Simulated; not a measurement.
# Ionising lanthanum step by step, La to La⁴⁺

How much does each further electron of lanthanum cost? Each ion is computed in its NIST ground configuration. Each value is a difference of total energies (Δ-SCF).

Program: a radial shooting solver on a logarithmic mesh, Libxc functionals. Level of theory: scalar-relativistic Kohn-Sham, r2SCAN, spin-polarised, spherical densities, finite nucleus; open shells are filled with parallel spins first. These are calculated values, not measurements, unless marked.

### Step 1. The atom as given

* element: lanthanum (Z = 57)
* charges: 0 to 4
* first configuration: [Xe] 5d1 6s2
* last configuration: [Kr] 4d10 5s2 5p5

The outer shells:

La
```
[Xe] core
5d [↑ ][  ][  ][  ][  ]
6s [↑↓]
```

La⁴⁺
```
[Kr] core
4d [↑↓][↑↓][↑↓][↑↓][↑↓]
5s [↑↓]
5p [↑↓][↑↓][↑ ]
```

### Step 2. La, [Xe] 5d1 6s2

The run's settings:

```text
Z 57
configuration [Xe] 5d1 6s2
relativity scalar-relativistic
functional r2scan,r2scan
spin polarised
nucleus finite rms 4.855 fm
c 137.035999084
```

### Step 3. La⁺, [Xe] 5d2

Changes since step 2:

```diff
@@ -1,3 +1,3 @@
 Z 57
-configuration [Xe] 5d1 6s2
+configuration [Xe] 5d2
 relativity scalar-relativistic
```

### Step 4. La²⁺, [Xe] 5d1

Changes since step 3:

```diff
@@ -1,3 +1,3 @@
 Z 57
-configuration [Xe] 5d2
+configuration [Xe] 5d1
 relativity scalar-relativistic
```

### Step 5. La³⁺, [Xe]

Changes since step 4:

```diff
@@ -1,3 +1,3 @@
 Z 57
-configuration [Xe] 5d1
+configuration [Xe]
 relativity scalar-relativistic
```

### Step 6. La⁴⁺, [Kr] 4d10 5s2 5p5

Changes since step 5:

```diff
@@ -1,3 +1,3 @@
 Z 57
-configuration [Xe]
+configuration [Kr] 4d10 5s2 5p5
 relativity scalar-relativistic
```

Q: Predict the outcome of this session. Wanted: for each run, species; configuration; Δ-SCF; −ε(HOMO); NIST; error.

**Answer**, as computed:

| species | configuration | Δ-SCF (eV) | −ε(HOMO) (eV) | NIST (eV) | error (%) |
| --- | --- | --- | --- | --- | --- |
| La | [Xe] 5d1 6s2 | 5.277 | 3.333 | 5.577 (exp.) | -5.4 |
| La⁺ | [Xe] 5d2 | 11.030 | 7.497 | 11.185 (exp.) | -1.4 |
| La²⁺ | [Xe] 5d1 | 18.672 | 14.738 | 19.177 (exp.) | -2.6 |
| La³⁺ | [Xe] | 51.013 | 45.263 | 50.0 (semi-emp.) | +2.1 |

What this shows: Reference values: NIST Atomic Spectra Database (exp. measured, semi-emp. semi-empirical, theory a theoretical value adopted there). Per unit of the charge left behind, the cost jumps most at La³⁺ ([Xe]): from 18.672 to 51.013 eV. There the highest level belongs to another shell. Against the measured or semi-empirical entries the Δ-SCF values err by -1.8 % on average (signed), at worst -5.4 % (La). Minus the highest eigenvalue gives 63 to 89 % of the Δ-SCF value along the ladder. Open shells are spherical and high-spin; term and fine-structure splittings are not resolved. Spin-orbit splitting is averaged out at the scalar-relativistic level.

**Sources of the measured values.**

NIST Atomic Spectra Database reports: ionisation energy of La 5.5769 ± 0.0006 eV; ionisation energy of La⁺ 11.185 eV; ionisation energy of La²⁺ 19.1773 eV.

Run times: 5 timed runs behind this took 0.13 to 2.6 s of wall time each (median 0.14 s), on one thread (processor not recorded).
